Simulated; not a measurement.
# MnPt3: tests of the settings, part 3 of 4

This session on MnPt3 sets out to test the length of the Broyden history.

DFT PBEsol, scalar-relativistic, plane waves, PAW.

## Step 5: Length of the Broyden history set to 8

The input, input.yaml:

```yaml
crystal:
  lattice:
    - [3.897, 0.0, 0.0]
    - [0.0, 3.897, 0.0]
    - [0.0, 0.0, 3.897]
  atoms:
    - { symbol: Mn, position: [0.0, 0.0, 0.0], spin: 4.11 }
    - { symbol: Pt, position: [0.0, 0.5, 0.5], spin: 0.16 }
    - { symbol: Pt, position: [0.5, 0.0, 0.5], spin: 0.16 }
    - { symbol: Pt, position: [0.5, 0.5, 0.0], spin: 0.16 }
basis:
  ecutwfc: 420
kpoints:
  mp_grid: { grid: [12, 12, 12] }
hamiltonian:
  xc: pbesol
scf:
  occupations: { method: gaussian, width: 0.1 }
  mixing: { ndim: 8, algorithm: broyden }
  max_iter: 120
  lower_state_search: "off"
  initial_density: { chi_scale: 0, normalization: atom }
output:
  forces: true
  stress: true
  eigenvalues: true
  populations: true
magnetization:
  spin_polarized: true
```

Command:

```sh
$ dft run input.yaml --threads 1 --pin off --max-ram 2560MiB --backend cpu --events-out ev --progress --plain --runs-dir out
```

Log:

```text
Warning: RAYON_NUM_THREADS=1 ignored (pool sized by the plan → 1); use --threads N
Engine: dft, x86_64-unknown-linux-gnu
Pseudopotentials: kind: paw
Pseudopotential: Mn, paw, valence charge 15, recommended cutoff 420 eV (normal), Mn.paw
Pseudopotential: Pt, paw, valence charge 18, recommended cutoff 420 eV (normal), Pt.paw
Functional definition: PBEsol
  exchange = pbesol_x
  correlation = pbesol_c
Crystal: 4 atoms, lattice volume = 59.182 Å³
Basis set: ecut = 420 eV, 1189 PW (Γ), exchange–correlation on 54×54×54 points (8 copies of the dense FFT grid, shifted against one another)
Bands: 45, of which v1, the nominal top of the filled ones, is band 35 counted from 1 (34 counted from 0)
Symmetry: 48 space group operations
Space group: Pm-3m (ITA 221), of the structure as read, at distance tolerance 3.9e-5 Å
Magnetic group: BNS 221.92 (UNI 1594), of the structure as read, at distance tolerance 3.9e-5 Å
k-points: 84 of 1728
Non-local potential: Mn, projectors of the file, l = 0: 3, l = 1: 2, l = 2: 3, l = 3: 1
Non-local potential: Pt, projectors of the file, l = 0: 3, l = 1: 2, l = 2: 2, l = 3: 1
PAW form: soft (Blöchl's): semilocal exchange-correlation on the pseudo side does not see the compensation charge
PAW frozen core: Mn, regenerated for the run's functional, and the local potential with it (the file was generated under x = pbe(κ = 0.804, μ = 0.2195149727645171), c = pbe(β = 0.06672455060314922))
PAW frozen core: Pt, regenerated for the run's functional, and the local potential with it (the file was generated under x = pbe(κ = 0.804, μ = 0.2195149727645171), c = pbe(β = 0.06672455060314922))
PAW one-centre angular grid: Mn, 590 points (default); XC on 64 Gauss nodes
PAW one-centre angular grid: Pt, 590 points (default); XC on 64 Gauss nodes
Initial density: superposition of atomic densities (neutral atoms: chi_scale 0, normalization atom)
Starting moments: Σ|m| = 4.59 μB on 4 of 4 sites
Initial wavefunctions: pseudopotential atomic-orbital guess
Functional: x = pbesol(κ = 0.804, μ = 0.12345679012345678), c = pbesol(β = 0.046)
SCF iter   1: F=—  HF=-41024.735142 eV  |F-HF|=—  |Δ(HF+E_count)|=         —  Δρ=1.55e-1 (↑7.08e-2 ↓1.55e-1)  dr2=4.03e1  dr2_m=1.67e0  M=3.488 μB ∫|m|=3.532 μB  β_m=0.30  ethr=3.10e-3  ⟨swp⟩=5.4  Hψ=24283  notcnv=0  defer=111
preconditioner: auto → Kerker (q_TF=auto, 2.799 Å⁻¹)  [metal: Δε(μ)=0.008 eV  Ē_g=9.003 eV  σ=0.100 eV  W_gap=0.04  n_scr=26 (ndim 8)  ℏωp=29.4 eV  f_vac=0.000  D(μ)=4.13/eV (n_scr^D=32)]
spin=Collinear: Kerker preconditioning applied to the charge; magnetization (m = ρ↑ − ρ↓) channel mixes plain (no charge-response kernel on spin).
SCF iter   2: F=—  HF=-41022.570006 eV  |F-HF|=—  |Δ(HF+E_count)|=    2.17e0  Δρ=9.81e-2 (↑9.81e-2 ↓4.44e-2)  dr2=9.79e0  dr2_m=5.24e-1  M=3.474 μB ∫|m|=3.575 μB  β_m=0.30  ethr=3.10e-3  ⟨swp⟩=3.1  Hψ=14709  notcnv=0  defer=556  κ⁻¹=1.0e0(r=1)
SCF iter   3: F=—  HF=-41021.693671 eV  |F-HF|=—  |Δ(HF+E_count)|=   8.76e-1  Δρ=2.92e-2 (↑2.40e-2 ↓2.92e-2)  dr2=1.49e0  dr2_m=7.24e-2  M=4.140 μB ∫|m|=4.232 μB  β_m=1.00  ethr=3.10e-3  ⟨swp⟩=2.5  Hψ=13274  notcnv=0  defer=610  κ⁻¹=6.0e-3(r=2)
SCF iter   4: F=—  HF=-41021.373220 eV  |F-HF|=—  |Δ(HF+E_count)|=   3.20e-1  Δρ=1.19e-2 (↑1.19e-2 ↓9.01e-3)  dr2=4.81e-2  dr2_m=3.56e-2  M=4.195 μB ∫|m|=4.360 μB  β_m=0.30  ethr=2.16e-3  ⟨swp⟩=2.2  Hψ=12091  notcnv=0  defer=607  κ⁻¹=1.1e-4(r=3)
SCF iter   5: F=—  HF=-41021.414374 eV  |F-HF|=—  |Δ(HF+E_count)|=   4.12e-2  Δρ=8.81e-3 (↑5.37e-3 ↓8.81e-3)  dr2=2.71e-2  dr2_m=1.86e-2  M=4.184 μB ∫|m|=4.357 μB  β_m=0.30  ethr=6.96e-5  ⟨swp⟩=2.0  Hψ=9828  notcnv=0  defer=623  κ⁻¹=3.9e-5(r=4)
SCF iter   6: F=—  HF=-41021.434178 eV  |F-HF|=—  |Δ(HF+E_count)|=   1.98e-2  Δρ=6.25e-3 (↑3.73e-3 ↓6.25e-3)  dr2=5.87e-3  dr2_m=1.31e-2  M=4.189 μB ∫|m|=4.368 μB  β_m=1.20  ethr=3.93e-5  ⟨swp⟩=2.5  Hψ=12409  notcnv=0  defer=623
Mixer restart at iter 6: flushing history
spin-set hold released at iteration 6 (site moments contracting): the magnetisation degrees of freedom join the quasi-Newton model from the next iteration; the mixer history was flushed
SCF iter   7: F=—  HF=-41021.432097 eV  |F-HF|=—  |Δ(HF+E_count)|=   2.08e-3  Δρ=9.07e-4 (↑9.07e-4 ↓5.76e-4)  dr2=3.82e-4  dr2_m=7.38e-5  M=4.194 μB ∫|m|=4.389 μB  β_m=1.20  ethr=8.51e-6  ⟨swp⟩=2.0  Hψ=11557  notcnv=0  defer=623  κ⁻¹=1.0e0(r=1)
SCF iter   8: F=—  HF=-41021.443066 eV  |F-HF|=—  |Δ(HF+E_count)|=   1.10e-2  Δρ=7.70e-4 (↑7.70e-4 ↓4.41e-4)  dr2=2.97e-4  dr2_m=4.46e-5  M=4.193 μB ∫|m|=4.392 μB  β_m=1.20  ethr=5.53e-7  ⟨swp⟩=2.0  Hψ=12166  notcnv=0  defer=623  κ⁻¹=1.4e-3(r=2)
SCF iter   9: F=—  HF=-41021.454448 eV  |F-HF|=—  |Δ(HF+E_count)|=   1.14e-2  Δρ=2.18e-4 (↑2.18e-4 ↓2.16e-4)  dr2=6.95e-5  dr2_m=1.66e-6  M=4.194 μB ∫|m|=4.397 μB  β_m=1.20  ethr=4.30e-7  ⟨swp⟩=2.0  Hψ=12830  notcnv=0  defer=623  κ⁻¹=1.3e-3(r=3)
SCF iter  10: F=—  HF=-41021.455576 eV  |F-HF|=—  |Δ(HF+E_count)|=   1.13e-3  Δρ=1.28e-4 (↑1.24e-4 ↓1.28e-4)  dr2=3.77e-5  dr2_m=4.41e-8  M=4.195 μB ∫|m|=4.400 μB  β_m=1.20  ethr=1.01e-7  ⟨swp⟩=2.0  Hψ=12646  notcnv=0  defer=623  κ⁻¹=1.9e-4(r=4)
SCF iter  11: F=—  HF=-41021.455309 eV  |F-HF|=—  |Δ(HF+E_count)|=   2.68e-4  Δρ=1.27e-4 (↑1.27e-4 ↓7.96e-5)  dr2=1.32e-5  dr2_m=2.02e-6  M=4.194 μB ∫|m|=4.400 μB  β_m=1.20  ethr=5.47e-8  ⟨swp⟩=2.0  Hψ=12098  notcnv=0  defer=623  κ⁻¹=7.3e-5(r=5)
SCF iter  12: F=—  HF=-41021.455614 eV  |F-HF|=—  |Δ(HF+E_count)|=   3.06e-4  Δρ=2.71e-5 (↑2.71e-5 ↓2.55e-5)  dr2=1.20e-6  dr2_m=6.48e-9  M=4.194 μB ∫|m|=4.399 μB  β_m=1.20  ethr=1.91e-8  ⟨swp⟩=2.0  Hψ=12674  notcnv=0  defer=623  κ⁻¹=8.4e-6(r=6)
SCF iter  13: F=—  HF=-41021.455612 eV  |F-HF|=—  |Δ(HF+E_count)|=   2.17e-6  Δρ=1.84e-5 (↑1.71e-5 ↓1.84e-5)  dr2=2.08e-7  dr2_m=2.90e-8  M=4.193 μB ∫|m|=4.398 μB  β_m=1.20  ethr=1.74e-9  ⟨swp⟩=2.0  Hψ=12117  notcnv=0  defer=623  κ⁻¹=4.0e-6(r=7)
SCF iter  14: F=—  HF=-41021.455615 eV  |F-HF|=—  |Δ(HF+E_count)|=   2.24e-6  Δρ=1.15e-5 (↑1.15e-5 ↓7.75e-6)  dr2=1.93e-7  dr2_m=7.01e-9  M=4.194 μB ∫|m|=4.398 μB  β_m=1.20  ethr=1.45e-10  ⟨swp⟩=9.6  Hψ=36127  notcnv=0  κ⁻¹=4.7e-7(r=8)
iter 15 met the thresholds in force, and the SCF goes on: an eigenvalue changes by 0.87 meV, over its tolerance of 0.50 meV (output.eigenvalues, Limitations)
SCF iter  15: F=-41021.455615 eV  HF=-41021.455615 eV  |F-HF|=3.21e-8  |Δ(HF+E_count)|=   6.39e-8  Δρ=5.70e-6 (↑5.70e-6 ↓4.69e-6)  dr2=6.20e-8  dr2_m=4.76e-10  M=4.194 μB ∫|m|=4.399 μB  β_m=1.20  ethr=1.45e-10  ⟨swp⟩=2.0  Hψ=20892  notcnv=0  κ⁻¹=1.0e-5(r=8)
SCF iter  16: F=-41021.455615 eV  HF=-41021.455615 eV  |F-HF|=7.73e-9  |Δ(HF+E_count)|=   5.91e-9  Δρ=2.88e-6 (↑2.88e-6 ↓2.30e-6)  dr2=1.56e-8  dr2_m=1.30e-10  M=4.194 μB ∫|m|=4.399 μB  ethr=8.99e-11  ⟨swp⟩=1.3  Hψ=15338  notcnv=0
SCF 1 converged in 16 iterations: F = -41021.455615 eV  dr2 = 1.56e-8
this state was not tested for a lower state beside it, because the mixer in use, unlike msr1, does not test its closes by its own steps (another_mixer; see scf.mixing.algorithm and scf.lower_state_search)
SCF converged after 16 iterations
an eigenvalue changed by more than its tolerance at an iteration that met the thresholds in force, so the SCF went on 1 time: the last check found none over its tolerance
Magnetization: 4.1937 μB (36.5968 up, 32.4032 down)
Absolute magnetization: 4.4007 μB (∫|ρ↑−ρ↓|, with the PAW one-centre terms)
Spin contamination: 0.2153 ħ² per cell (⟨S²⟩ above its minimum at these occupations)
Per-site moments (μB) at R_I (Å): [(3.7343508570813237, 1.1366829895921402), (0.1451786040751839, 1.1366829895921402), (0.14517860407518432, 1.1366829895921402), (0.1451786040751836, 1.1366829895921402)]
Free energy (F): -41021.455615 eV
Harris-Foulkes:  -41021.455615 eV  (|F-HF|=7.73e-9)
Internal energy: -41021.440165 eV  (E = F + TS)
E sigma→0 (E₀):  -41021.447890 eV
Entropy (-TS):   -0.015449 eV (-3.862 meV/atom)
Fermi energy:    21.340772 eV
--- Per-component energies (eV) ---
  E_band       = -636.673342
  E_kinetic    = 2215.027855
  E_local      = -6253.639690  (includes V_loc(G=0)·N_el)
  E_nonlocal   = 855.644697
  E_hartree    = 2386.720194
  E_xc         = -893.666108
  E_vxc        = -1051.991604  (∫ρ·V_xc dr)
  E_paw        = -29222.226418  (= ΣΔE_a)
  E_vpaw       = -1175.151381  (= ΣTr[D̂ρ^β])
  E_aug_tail   = 0.000526  (compensation charges beyond the density's cutoff)
  E_ewald      = -10110.331814
  E_core_change = 1.030594  (= ΣΔE_core)
  E_smearing   = -0.015449  (= −TS)
  E_closure    = 0.000000  (closes the sum)
  Σ components = -41021.455615   (vs F -41021.455615, Δ=0.00e0)
--- Forces (eV/Å), atoms counted from 1 ---
  atom   1  Mn     0.00000000     0.00000000    -0.00000000
  atom   2  Pt     0.00000000     0.00000000     0.00000000
  atom   3  Pt     0.00000000    -0.00000000     0.00000000
  atom   4  Pt     0.00000000    -0.00000000    -0.00000000
  max |Σ_I F_I| component: 1.54e-28 eV/Å
--- Stress (GPa, compression-positive) ---
       -4.429086       0.000000       0.000000
        0.000000      -4.429086       0.000000
        0.000000       0.000000      -4.429086
  P = ⅓ Tr σ = -4.4291 GPa (-44.291 kbar)
--- Band table (eV; the first three rows and the last of 168) ---
  k-point 0 ↑: bands = ["-77.2111", "-77.1746", "-77.1746", "-59.3590", "-31.5693", "-31.5693", "-31.5693", "-31.3294", "-31.3294", "-31.3294", "-31.2271", "-31.2271", "-31.2271", "-28.2186", "-28.2186", "-28.2186", "11.4913", "14.3213", "14.9350", "14.9350", "15.1433", "15.1433", "15.1433", "17.9897", "17.9897", "17.9897", "19.7562", "19.7562", "20.9776", "20.9776", "21.1796", "21.1796", "21.1796", "21.4557", "21.9173", "21.9173", "21.9173", "23.0447", "23.0447", "23.0447", "29.7177", "29.7177", "31.4837", "32.3179", "32.3179"]
  k-point 1 ↑: bands = ["-77.2105", "-77.1752", "-77.1746", "-59.3590", "-31.5660", "-31.5660", "-31.5637", "-31.3303", "-31.3303", "-31.3296", "-31.2331", "-31.2294", "-31.2294", "-28.2191", "-28.2188", "-28.2188", "11.5821", "14.3803", "14.9625", "15.0075", "15.1766", "15.1967", "15.1967", "17.9369", "18.0264", "18.0264", "19.7024", "19.7755", "20.8896", "20.8896", "20.8908", "20.9433", "21.1787", "21.3749", "21.5579", "21.5579", "21.9175", "22.6037", "23.6467", "23.6467", "29.6619", "29.9012", "31.5930", "32.3743", "32.3743"]
  k-point 2 ↑: bands = ["-77.2089", "-77.1768", "-77.1746", "-59.3590", "-31.5566", "-31.5566", "-31.5473", "-31.3332", "-31.3332", "-31.3303", "-31.2505", "-31.2359", "-31.2359", "-28.2205", "-28.2193", "-28.2193", "11.8499", "14.5479", "15.0364", "15.2184", "15.2743", "15.3562", "15.3562", "17.7867", "18.1342", "18.1342", "19.5449", "19.8321", "20.1514", "20.1514", "20.6462", "20.8180", "21.1581", "21.1581", "21.1651", "21.1762", "21.5847", "21.9182", "24.6666", "24.6666", "29.5074", "29.8141", "32.2898", "32.2898", "32.5672"]
  k-point 83 ↓: bands = ["-77.0888", "-77.0888", "-77.0888", "-55.3233", "-31.5954", "-31.3854", "-31.3854", "-31.3854", "-31.1602", "-31.1602", "-31.0910", "-31.0910", "-31.0910", "-24.2624", "-24.2624", "-24.2624", "14.6496", "14.6496", "14.6496", "14.8361", "17.5530", "17.5530", "17.5530", "18.5682", "18.5682", "18.5682", "19.3289", "19.3289", "20.8951", "20.9781", "20.9781", "20.9781", "21.5938", "21.5938", "21.5938", "23.2939", "23.2939", "23.2939", "23.6858", "23.6858", "27.2943", "27.2943", "27.2943", "29.6522", "36.1003"]
--- Löwdin populations: 4 sites ---
  site symbol       q [e]    m [muB]
     0     Mn     14.4670     3.8383
     1     Pt     17.9534     0.1383
     2     Pt     17.9534     0.1383
     3     Pt     17.9534     0.1383
  spilling = 0.009753 (of n_electrons = 69.000000)
```

Run time: 35 s. Hardware: 1 thread of Intel Xeon Platinum 8124M at 3.00GHz (Skylake/Cascade Lake), shared host; peak memory 0.58 GiB.

Read-out: -10255.3620 eV/atom at zero smearing, pressure -4.43 GPa and no gap on the mesh. Site moments in spheres: Mn +3.73, Pt +0.15 (×3) μB; cell moment 4.19 μB. The log warns that the state wasn't tested for a lower one.

(Continued in part 4 of 4.)
